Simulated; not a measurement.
# C3H6BN: one molecule under many settings

Aim: run C3H6BN under a spread of inputs, and see what each costs and gives.

Method: the settings change from run to run; program: unnamed code, Gaussian basis.

**1. The relaxed structure**

The geometry comes from an earlier relaxation with PBE0-D4 in a triple-zeta def2 set; it is a stationary point, not always the lowest conformer.

11 atoms, charge 0, spin multiplicity 1.

Atoms are counted from 1 here; the program's logs count them from 0.

Bond lengths: B1–C2 1.614 Å, B1–C3 1.614 Å, B1–H6 1.205 Å, B1–H7 1.202 Å, C2–C3 1.655 Å, C2–C4 1.388 Å, C2–H8 1.088 Å, C3–C4 1.388 Å, C3–H9 1.088 Å, C4–N5 1.321 Å, N5–H10 1.004 Å, N5–H11 1.004 Å. Angles: C2–B1–C3 61.7°, C2–B1–H6 116.4°, C2–B1–H7 115.6°, C3–B1–H6 116.4°, C3–B1–H7 115.6°, H6–B1–H7 118.6°, B1–C2–C3 59.1°, B1–C2–C4 101.6°, B1–C2–H8 131.3°, C3–C2–C4 53.4°, C3–C2–H8 130.7°, C4–C2–H8 121.4°, B1–C3–C2 59.1°, B1–C3–C4 101.6°, B1–C3–H9 131.3°, C2–C3–C4 53.4°, C2–C3–H9 130.7°, C4–C3–H9 121.4° and more.

**2. PBE0-DH/cc-pVTZ-DK**

Set apart from the defaults: multiplicity 3, coordinates scaled by 1.12, relativity set to scalar, the search for lower states set to light.

The input, in.yaml:

```yaml
crystal:
  periodic: [false, false, false]
  atoms:
    - {symbol: B, position_ang: [-0.076341, 1.270646, 1.416783]}
    - {symbol: C, position_ang: [-0.622617, -0.335066, 0.792630]}
    - {symbol: C, position_ang: [-0.042313, 0.989098, -0.368126]}
    - {symbol: C, position_ang: [0.306040, -0.524668, -0.440122]}
    - {symbol: N, position_ang: [0.759037, -1.560409, -1.395200]}
    - {symbol: H, position_ang: [-1.040722, 2.095839, 1.875813]}
    - {symbol: H, position_ang: [1.123785, 1.279693, 2.027107]}
    - {symbol: H, position_ang: [-1.695955, -0.906812, 0.873593]}
    - {symbol: H, position_ang: [-0.618000, 1.552913, -1.282565]}
    - {symbol: H, position_ang: [1.292226, -1.273114, -2.342771]}
    - {symbol: H, position_ang: [0.687997, -2.651959, -1.134069]}
basis:
  gaussian: {orbitals: cc-pVTZ-DK}
magnetization: {spin_polarized: true, initial_magnetization: 2}
hamiltonian: {xc: {name: PBE0-DH}, pseudopotentials: {relativity: scalar}}
scf: {lower_state_search: light}
output: {forces: true}
```

Command:

```console
$ dft run in.yaml --threads 2 --pin off --events-out ev --progress --plain --max-ram 4352MiB
```

Output (excerpt; [...] marks lines left out):

```text
Functional definition: PBE0-DH
  name "PBE0-DH"
  cite "Brémond & Adamo, J. Chem. Phys. 135, 024106 (2011) doi:10.1063/1.3604569"
  cite "Perdew, Burke & Ernzerhof, Phys. Rev. Lett. 77, 3865 (1996) doi:10.1103/PhysRevLett.77.3865"
[...]
1364 factors; integrals over basis functions are off by at most 1.0e-3 eV
[...]
mean field -5359.82916652 eV, -196.9700888469 hartree, gradient 4.4e-6 eV, S^2 2.053754; 4 other end points of the search recorded, 0 dependent functions left out
5 core orbitals not correlated: weight in the atoms' cores, before any rotation towards them, 1.000 or more for the frozen orbitals, at most 0.000 for the correlated occupied ones
reference -5359.82919003 eV, -196.9700897111 hartree; 14, 12 occupied and 215, 217 virtual orbitals, 1364 factors
second order -26.65026716 eV of doubles, -0.00000000 eV of singles
[...]
Total energy: -5363.16047343 eV, -197.0925121178 hartree
Relativity: scalar
Atom 0 at    -0.076341     1.270646     1.416783 Å, force    -0.696142    -1.413886    -1.961979 eV/Å
Atom 1 at    -0.622617    -0.335066     0.792630 Å, force    -0.716414    -0.274484    -0.169685 eV/Å
Atom 2 at    -0.042313     0.989098    -0.368126 Å, force    -0.519443     0.173882    -0.562636 eV/Å
Atom 3 at     0.306040    -0.524668    -0.440122 Å, force     0.914516    -0.132530     0.305856 eV/Å
Atom 4 at     0.759037    -1.560409    -1.395200 Å, force    -0.379862    -0.003885    -0.194409 eV/Å
Atom 5 at    -1.040722     2.095839     1.875813 Å, force     1.829803    -1.600886    -0.910796 eV/Å
Atom 6 at     1.123785     1.279693     2.027107 Å, force    -1.942585    -0.216562    -1.218136 eV/Å
Atom 7 at    -1.695955    -0.906812     0.873593 Å, force     2.330635     1.920397    -0.605631 eV/Å
Atom 8 at    -0.618000     1.552913    -1.282565 Å, force     0.777965    -1.622391     2.499832 eV/Å
Atom 9 at     1.292226    -1.273114    -2.342771 Å, force    -1.925289    -0.984443     3.661316 eV/Å
Atom 10 at     0.687997    -2.651959    -1.134069 Å, force     0.326817     4.154787    -0.843733 eV/Å
Dipole moment:     0.036357    -0.678627    -0.755978 e Å
```

Run time: 24 s. Hardware: 2 threads of Intel Xeon 6975P-C, shared host; peak memory 1.2 GiB.

Largest force 4.252 eV/Å, dipole 4.88 D, ⟨S²⟩ 2.054.

**3. SPW92/def2-SVP**

Options: multiplicity 3, restricted open-shell orbitals.

The input, in.yaml:

```yaml
crystal:
  periodic: [false, false, false]
  atoms:
    - {symbol: B, position_ang: [-0.068162, 1.134506, 1.264985]}
    - {symbol: C, position_ang: [-0.555908, -0.299167, 0.707705]}
    - {symbol: C, position_ang: [-0.037779, 0.883123, -0.328683]}
    - {symbol: C, position_ang: [0.273250, -0.468454, -0.392966]}
    - {symbol: N, position_ang: [0.677712, -1.393222, -1.245715]}
    - {symbol: H, position_ang: [-0.929216, 1.871285, 1.674833]}
    - {symbol: H, position_ang: [1.003379, 1.142583, 1.809917]}
    - {symbol: H, position_ang: [-1.514245, -0.809654, 0.779994]}
    - {symbol: H, position_ang: [-0.551785, 1.386530, -1.145148]}
    - {symbol: H, position_ang: [1.153773, -1.136709, -2.091760]}
    - {symbol: H, position_ang: [0.614283, -2.367821, -1.012562]}
basis:
  gaussian: {orbitals: def2-SVP}
magnetization: {spin_polarized: false, initial_magnetization: 2}
hamiltonian: {xc: {name: SPW92}}
```

Same command.

Output (excerpt; [...] marks lines left out):

```text
Functional definition: SPW92
  name "SPW92"
  cite "Dirac, Proc. Camb. Phil. Soc. 26, 376 (1930) doi:10.1017/S0305004100016108"
  cite "Slater, Phys. Rev. 81, 385 (1951) doi:10.1103/PhysRev.81.385"
  cite "Perdew & Wang, Phys. Rev. B 45, 13244 (1992) doi:10.1103/PhysRevB.45.13244"
[...]
1148 factors; their error is unknown
[...]
mean field -5314.51584664 eV, -195.3048550558 hartree, gradient 4.2e-6 eV, S^2 2.000000; 10 other end points of the search recorded, 0 dependent functions left out
reference -5314.51588005 eV, -195.3048562836 hartree; 19, 17 occupied and 81, 83 virtual orbitals, 1148 factors
Total energy: -5314.51588005 eV, -195.3048562836 hartree
```

Run time: 2 s. Hardware: 2 threads of Intel Xeon 6975P-C, shared host.

**4. RPA/aug-pcseg-2**

Set apart from the defaults: correlated electrons set to outside_noble_gas.

Edit in.yaml of step 3 so:

```diff
@@ -15,4 +15,4 @@
 basis:
-  gaussian: {orbitals: def2-SVP}
-magnetization: {spin_polarized: false, initial_magnetization: 2}
-hamiltonian: {xc: {name: SPW92}}
+  gaussian: {orbitals: aug-pcseg-2}
+hamiltonian: {xc: {name: HF}}
+correlation: {method: rpa, electrons: outside_noble_gas}
```

The command is unchanged.

Output:

```text
Functional definition: HF
  name "HF"
  cite "Fock, Z. Phys. 61, 126 (1930) doi:10.1007/BF01340294"
  parent pbe
  exchange = exact_x
  correlation = 0
2233 factors; integrals over basis functions are off by at most 7.6e-4 eV
mean field evaluation 1: about -5333.9552 eV, gradient 4.0e1 eV
mean field evaluation 2: about -5334.1885 eV, gradient 4.0e1 eV
mean field evaluation 4: about -5338.6339 eV, gradient 4.2e0 eV
mean field evaluation 8: about -5338.7025 eV, gradient 1.1e-1 eV
mean field -5338.70255952 eV, -196.1937003598 hartree, gradient 1.9e-6 eV, S^2 0.000000; 0 other end points of the search recorded, 0 dependent functions left out
5 core orbitals not correlated: weight in the atoms' cores, before any rotation towards them, 1.000 or more for the frozen orbitals, at most 0.000 for the correlated occupied ones
reference -5338.70255952 eV, -196.1937003598 hartree; 13, 13 occupied and 350, 350 virtual orbitals, 2233 factors
Total energy: -5364.46880589 eV, -197.1405924489 hartree
```

Wall time 17 s (2 threads of Intel Xeon 6975P-C, shared host); peak memory 1.5 GiB.

**5. wB97X/6-31++G****

This run has charge +1, multiplicity 2, restricted open-shell orbitals.

Edit in.yaml of step 4 so:

```diff
@@ -15,4 +15,6 @@
 basis:
-  gaussian: {orbitals: aug-pcseg-2}
-hamiltonian: {xc: {name: HF}}
-correlation: {method: rpa, electrons: outside_noble_gas}
+  gaussian: {orbitals: "6-31++G**"}
+total_charge: 1
+magnetization: {spin_polarized: false, initial_magnetization: 1}
+hamiltonian: {xc: {name: wB97X}}
+output: {forces: true}
```

The command is unchanged.

Output (excerpt; [...] marks lines left out):

```text
Functional definition: wB97X
  name "wB97X"
  cite "Chai & Head-Gordon, J. Chem. Phys. 128, 084106 (2008) doi:10.1063/1.2834918"
  cite "Becke, J. Chem. Phys. 107, 8554 (1997) doi:10.1063/1.475007"
[...]
  # The coefficients of nought are those of the uniform gas.
[...]
      + exact_x_lr(omega)
[...]
      + integral(e_c_pw_opposite_spin*poly(b97_u_opposite, 1, cos1, cos2, cos3, cos4))
1185 factors; integrals over basis functions are off by at most 1.3e-3 eV
334 factors; integrals over basis functions are off by at most 1.0e-5 eV
[...]
mean field -5362.31862768 eV, -197.0615748572 hartree, gradient 7.2e-6 eV, S^2 0.750000; 2 other end points of the search recorded, 0 dependent functions left out
[...]
reference -5362.31856772 eV, -197.0615726537 hartree; 18, 17 occupied and 113, 114 virtual orbitals, 1185 factors
Total energy: -5362.31856772 eV, -197.0615726537 hartree
[...]
Atom 1 at    -0.555908    -0.299167     0.707705 Å, force    -0.674598    -0.218266     2.391374 eV/Å
Atom 2 at    -0.037779     0.883123    -0.328683 Å, force     0.492593     2.444434     0.057690 eV/Å
Atom 3 at     0.273250    -0.468454    -0.392966 Å, force     0.953755    -1.959265    -1.759170 eV/Å
Atom 4 at     0.677712    -1.393222    -1.245715 Å, force    -0.376495     1.273029     1.264226 eV/Å
Atom 5 at    -0.929216     1.871285     1.674833 Å, force     0.305713     0.308968     0.504989 eV/Å
Atom 6 at     1.003379     1.142583     1.809917 Å, force     0.752446     0.110128     0.502988 eV/Å
Atom 7 at    -1.514245    -0.809654     0.779994 Å, force    -0.069532    -0.024292     0.110763 eV/Å
Atom 8 at    -0.551785     1.386530    -1.145148 Å, force    -0.002142     0.130260    -0.024789 eV/Å
Atom 9 at     1.153773    -1.136709    -2.091760 Å, force     0.247624     0.122323    -0.400407 eV/Å
Atom 10 at     0.614283    -2.367821    -1.012562 Å, force    -0.012452    -0.471202     0.119923 eV/Å
Dipole moment:     0.082319    -0.503853    -0.533549 e Å
```

Wall time 18 s (2 threads of Intel Xeon 6975P-C, shared host); peak memory 0.61 GiB.

Largest force 3.636 eV/Å.

**6. PBE0-DH/def2-mTZVP**

Options: charge +1, multiplicity 2, relativity set to scalar.

Edit in.yaml of step 5 so:

```diff
@@ -15,6 +15,6 @@
 basis:
-  gaussian: {orbitals: "6-31++G**"}
+  gaussian: {orbitals: def2-mTZVP}
 total_charge: 1
-magnetization: {spin_polarized: false, initial_magnetization: 1}
-hamiltonian: {xc: {name: wB97X}}
+magnetization: {spin_polarized: true, initial_magnetization: 1}
+hamiltonian: {xc: {name: PBE0-DH}, pseudopotentials: {relativity: scalar}}
 output: {forces: true}
```

Same command.

Output (excerpt; [...] marks lines left out):

```text
Functional definition: PBE0-DH
  name "PBE0-DH"
  cite "Brémond & Adamo, J. Chem. Phys. 135, 024106 (2011) doi:10.1063/1.3604569"
  cite "Perdew, Burke & Ernzerhof, Phys. Rev. Lett. 77, 3865 (1996) doi:10.1103/PhysRevLett.77.3865"
[...]
1071 factors; integrals over basis functions are off by at most 1.3e-3 eV
[...]
mean field -5357.21997474 eV, -196.8742028177 hartree, gradient 5.9e-6 eV, S^2 0.771499; 2 other end points of the search recorded, 0 dependent functions left out
5 core orbitals not correlated: weight in the atoms' cores, before any rotation towards them, 1.000 or more for the frozen orbitals, at most 0.000 for the correlated occupied ones
reference -5357.21999610 eV, -196.8742036026 hartree; 13, 12 occupied and 95, 96 virtual orbitals, 1071 factors
second order -21.84758619 eV of doubles, -0.00000000 eV of singles
[...]
Atom 1 at    -0.555908    -0.299167     0.707705 Å, force    -0.440236    -0.237815     2.057920 eV/Å
Atom 2 at    -0.037779     0.883123    -0.328683 Å, force     0.559041     2.041881     0.059795 eV/Å
Atom 3 at     0.273250    -0.468454    -0.392966 Å, force     0.663864    -1.713432    -1.623234 eV/Å
Atom 4 at     0.677712    -1.393222    -1.245715 Å, force    -0.511007     1.457970     1.407884 eV/Å
Atom 5 at    -0.929216     1.871285     1.674833 Å, force     0.407284     0.254628     0.494069 eV/Å
Atom 6 at     1.003379     1.142583     1.809917 Å, force     0.741293     0.124572     0.513367 eV/Å
Atom 7 at    -1.514245    -0.809654     0.779994 Å, force     0.099269     0.060844     0.118735 eV/Å
Atom 8 at    -0.551785     1.386530    -1.145148 Å, force     0.098881     0.060333     0.119137 eV/Å
Atom 9 at     1.153773    -1.136709    -2.091760 Å, force     0.188193     0.065979    -0.251111 eV/Å
Atom 10 at     0.614283    -2.367821    -1.012562 Å, force     0.023433    -0.309984     0.078499 eV/Å
Dipole moment:     0.096309    -0.528309    -0.554493 e Å
```

Run time: 9 s. Hardware: 2 threads of Intel Xeon 6975P-C, shared host.

Largest force 3.932 eV/Å, ⟨S²⟩ 0.771.

(Continued in part 2 of 2.)
